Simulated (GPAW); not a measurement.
# RbMoO3 in GPAW: convergence with bands over the usual count

Crystal: RbMoO3.

```
CELL_PARAMETERS angstrom
4.05292 0.00000 0.00000
0.00000 4.05292 0.00000
0.00000 0.00000 4.05292
ATOMIC_POSITIONS crystal
Mo 0.00000 0.00000 0.00000
Rb 0.50000 0.50000 0.50000
O 0.00000 0.00000 0.50000
O 0.00000 0.50000 0.00000
O 0.50000 0.00000 0.00000
```

The cell comes from a database or a generator and needn't be the stable form of this composition.

| Item | Value |
| --- | --- |
| Program | GPAW 26.7.0 |
| Task | convergence study |
| Functional | PBEsol |
| Potentials or basis | PAW data sets generated in the run's folder for this functional |
| Cutoff | 800 eV |
| Basis | pw |
| k mesh | 5 × 5 × 5 |
| Occupations | fermi-dirac, width 0.05 eV |
| Spin | no spin polarisation |

These are the settings of the first run; the series varies bands over the usual count, with any setting tied to it.

Hardware: 1 thread of Arm Neoverse V1, on a shared host.

```
bands over the usual count  energy less the tightest run, at zero smearing (meV/atom)  SCF cycles  CPU time (s)  peak memory (GiB)
                      0.72                                                       0.00          11            26               0.19
                       0.8                                                       0.00          11            27               0.19
                       0.9                                                       0.00          11            30               0.19
                         1                                                       0.00          11            32                0.2
                       1.3                                                       0.00          11            38                0.2
                       1.7                                                       0.00          10            48               0.21
                       2.5                                                       0.00          11            74               0.23
```

Against the tightest run, the energy stays within 1 meV/atom from 0.72 on. The tightest run that finished is the yardstick and may itself not be fully converged.

Caveat, for the tightest run too: an odd number of electrons without spin polarisation forces a metal; a magnetic or distorted state may lie lower.
